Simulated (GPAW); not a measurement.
Wanted: an ASE script for a GPAW 26.7.0 run.

```yaml
Task: equation of state
Functional: LDA
Potentials_or_basis: the program's PAW data sets (release 1.2.1) made for this functional
Cutoff: 600 eV
Basis: pw
k_mesh: 6 × 6 × 6
Occupations: fermi-dirac, width 0.05 eV
Spin: no spin polarisation
Maxiter: 150
Eos_scales: "[0.94, 0.96, 0.98, 1.0, 1.02, 1.04, 1.06]"
```

Ga3Sb:

```xyz
4
Lattice="-2.1588 2.1588 4.7605 2.1588 -2.1588 4.7605 2.1588 2.1588 -4.7605" Properties=species:S:1:pos:R:3 pbc="T T T"
Sb    0.0000    0.0000    0.0000
Ga    0.0000    0.0000    4.7605
Ga    2.1588    0.0000    2.3802
Ga    0.0000    2.1588    2.3802
```

The cell comes from a database or a generator and needn't be the stable form of this composition.

One way to write it, as run:

run.py

```python
from ase import Atoms
from ase.eos import EquationOfState
from ase.io import Trajectory
from ase.units import GPa
from gpaw import GPAW, PW

atoms = Atoms(['Sb', 'Ga', 'Ga', 'Ga'],
              cell=[[-2.158799, 2.158799, 4.760484],
                    [2.158799, -2.158799, 4.760484],
                    [2.158799, 2.158799, -4.760484]],
              scaled_positions=[[0.0, 0.0, 0.0],
                                [0.5, 0.5, 0.0],
                                [0.25, 0.75, 0.5],
                                [0.75, 0.25, 0.5]],
              pbc=True)

traj = Trajectory('eos.traj', 'w')
volumes, energies = [], []
for x in [0.94, 0.96, 0.98, 1.0, 1.02, 1.04, 1.06]:
    a = atoms.copy()
    a.set_cell(atoms.cell * x**(1 / 3), scale_atoms=True)
    calc = GPAW(mode=PW(600),
                xc='LDA',
                kpts={'size': (6, 6, 6), 'gamma': True},
                occupations={'name': 'fermi-dirac', 'width': 0.05},
                nbands=23,
                convergence={'density': 1e-05, 'energy': 1e-05},
                maxiter=150,
                txt=f'eos-{x:.2f}.txt')
    a.calc = calc
    energies.append(a.get_potential_energy(force_consistent=True))
    volumes.append(a.get_volume())
    p = -a.get_stress()[:3].mean() / GPa
    calc.write(f'eos-{x:.2f}.gpw')
    traj.write(a)
    print(f'{x:.2f} {volumes[-1]:10.4f} A^3 {energies[-1]:14.6f} eV {p:9.3f} GPa', flush=True)

v0, e0, B = EquationOfState(volumes, energies, eos='birchmurnaghan').fit()
print(f'V0 = {v0:.4f} A^3, E0 = {e0:.6f} eV, B0 = {B / GPa:.2f} GPa')
```

Potentials or basis: the program's PAW data sets (release 1.2.1) made for this functional, pw.

Launch:

```bash
$ OMP_NUM_THREADS=1 python run.py
```

It gave:

* Equilibrium volume: 20.16 Å³/atom (rough: see the caveat)
* Bulk modulus at fixed shape and positions: 62 GPa (rough)

Caveat: the minimum lies near or beyond the end of the volumes run; the cell was scaled at fixed shape and fractional positions, which overstates the stiffness of a crystal with free parameters, most of all of layers and chains.

Wall time 15 min on 1 thread of Intel(R) Xeon(R) Processor @ 2.50GHz (Skylake/Cascade Lake), on a shared host, peak memory 0.39 GiB.
